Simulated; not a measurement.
# Molecular dynamics of In$_{8}$As$_{8}$O

The input (input.yaml):

```yaml
crystal:
  lattice:
    - [0.0, 6.058, 6.058]
    - [6.058, 0.0, 6.058]
    - [6.058, 6.058, 0.0]
  atoms:
    - { symbol: In, position: [-0.01769755, -0.0024696, -0.00973894] }
    - { symbol: As, position: [0.05174213, 0.15331009, 0.13876955] }
    - { symbol: In, position: [-0.01367597, -0.01787676, 0.51716605] }
    - { symbol: As, position: [0.12761031, 0.11410406, 0.61829393] }
    - { symbol: In, position: [0.05440121, 0.50174409, -0.05598315] }
    - { symbol: As, position: [0.12596587, 0.62314281, 0.11678209] }
    - { symbol: In, position: [0.01907107, 0.48739285, 0.49158388] }
    - { symbol: As, position: [0.18093109, 0.6170366, 0.57135252] }
    - { symbol: In, position: [0.42571844, 0.04185221, 0.00818003] }
    - { symbol: As, position: [0.60657792, 0.12207519, 0.11918093] }
    - { symbol: In, position: [0.50253133, -1.341e-05, 0.49269743] }
    - { symbol: As, position: [0.61286056, 0.12318391, 0.63410074] }
    - { symbol: In, position: [0.49800439, 0.49472196, -0.00798938] }
    - { symbol: As, position: [0.57898582, 0.66998059, 0.10623354] }
    - { symbol: In, position: [0.55740842, 0.49008114, 0.46861086] }
    - { symbol: As, position: [0.64654498, 0.62438866, 0.61762864] }
    - { symbol: O, position: [0.79371158, 0.70705721, 0.92478508] }
basis:
  ecutwfc: 420.0
kpoints:
  mp_grid: { grid: [2, 2, 2] }
hamiltonian:
  xc: pbesol
  pseudopotentials: { kind: paw, paw: { folder: soft_1 } }
scf:
  occupations: { method: fermi_dirac, width: 0.1 }
  lower_state_search: "off"
md:
  timestep: 1.5
  n_steps: 300
  ensemble: nvt_langevin
  temperature: 900.0
  initial_velocities: maxwell_boltzmann
  seed: 974836
  friction: 0.02
```

Launched with:

```bash
$ dft run input.yaml --threads 4 --pin off --max-ram 10240MiB --backend cpu --events-out ev --progress --plain --runs-dir out
```

It starts from a relaxed structure.

Output, in part (step lines):

```
md step     0: t =     0.00 fs  T =   847.1 K  F+E_penalty+E_count = -83269.37786114 eV  E_kin = 1.861344 eV  (14 SCF iters)
md step     1: t =     1.50 fs  T =   798.7 K  F+E_penalty+E_count = -83269.37190928 eV  E_kin = 1.755047 eV  (8 SCF iters)
md step     2: t =     3.00 fs  T =   822.4 K  F+E_penalty+E_count = -83269.35507404 eV  E_kin = 1.807110 eV  (8 SCF iters)
md step     3: t =     4.50 fs  T =   845.2 K  F+E_penalty+E_count = -83269.33072910 eV  E_kin = 1.857284 eV  (8 SCF iters)
md step     4: t =     6.00 fs  T =   778.7 K  F+E_penalty+E_count = -83269.30071757 eV  E_kin = 1.711136 eV  (8 SCF iters)
md step     5: t =     7.50 fs  T =   748.2 K  F+E_penalty+E_count = -83269.26536278 eV  E_kin = 1.644045 eV  (5 SCF iters)
md step     6: t =     9.00 fs  T =   781.5 K  F+E_penalty+E_count = -83269.22405649 eV  E_kin = 1.717274 eV  (5 SCF iters)
md step     7: t =    10.50 fs  T =   742.6 K  F+E_penalty+E_count = -83269.17638120 eV  E_kin = 1.631707 eV  (5 SCF iters)
[... lines left out ...]
md step   299: t =   448.50 fs  T =  1104.2 K  F+E_penalty+E_count = -83267.42275092 eV  E_kin = 2.426290 eV  (5 SCF iters)
md step   300: t =   450.00 fs  T =  1137.2 K  F+E_penalty+E_count = -83267.40057939 eV  E_kin = 2.498840 eV  (7 SCF iters)
```

The steps, from the saved trajectory:

| time (fs) | T (K) | potential energy less start (eV) |
| --- | --- | --- |
| 0 | 847 | 0.000 |
| 15 | 658 | 0.332 |
| 30 | 606 | 0.796 |
| 45 | 445 | 1.133 |
| 60 | 478 | 1.377 |
| 75 | 597 | 1.462 |
| 90 | 818 | 1.301 |
| 105 | 1007 | 1.135 |
| 120 | 995 | 1.467 |
| 135 | 1070 | 1.486 |
| 150 | 1021 | 1.509 |
| 165 | 846 | 1.536 |
| 180 | 851 | 1.475 |
| 195 | 749 | 1.665 |
| 210 | 763 | 1.688 |
| 225 | 867 | 1.531 |
| 240 | 928 | 1.315 |
| 255 | 950 | 1.419 |
| 270 | 646 | 1.633 |
| 285 | 945 | 1.422 |
| 300 | 975 | 1.360 |
| 315 | 871 | 1.492 |
| 330 | 766 | 1.708 |
| 345 | 833 | 1.894 |
| 360 | 561 | 2.181 |
| 375 | 380 | 2.547 |
| 390 | 614 | 2.365 |
| 405 | 990 | 2.139 |
| 420 | 1104 | 1.891 |
| 435 | 956 | 1.968 |
| 450 | 1137 | 1.977 |

All steps were run. A run of 0.45 ps of so small a system gives no equilibrium averages. Limits of this set-up: coarse k mesh, PAW files made for another functional, a small cell, in which the defect meets its images, a typed lattice constant that wasn't relaxed here.

Mean squared displacements from the first frame to the last, about the centre of mass: In 0.19 Å², As 0.17 Å², O 0.22 Å².

Last frame:

```xyz
17
Lattice="0.0000 6.0580 6.0580 6.0580 0.0000 6.0580 6.0580 6.0580 0.0000" Properties=species:S:1:pos:R:3
In 0.319 -0.128 0.078
As 1.989 1.484 1.723
In 3.238 3.025 0.198
As 4.790 4.632 1.743
In 2.544 -0.207 3.897
As 4.488 1.333 5.006
In 6.040 2.851 3.150
As 7.152 4.314 5.165
In 0.204 2.681 3.406
As 1.668 4.709 4.366
In 2.890 6.038 2.577
As 4.354 7.477 4.458
In 3.397 3.334 6.058
As 4.903 4.431 7.691
In 5.682 6.236 6.200
As 7.440 7.883 7.230
O 10.143 10.883 9.153
```

Run time: 10 min on 4 threads of AMD EPYC 9R45 96-Core Processor (Zen 5), on a shared host, peak memory 2 GiB.
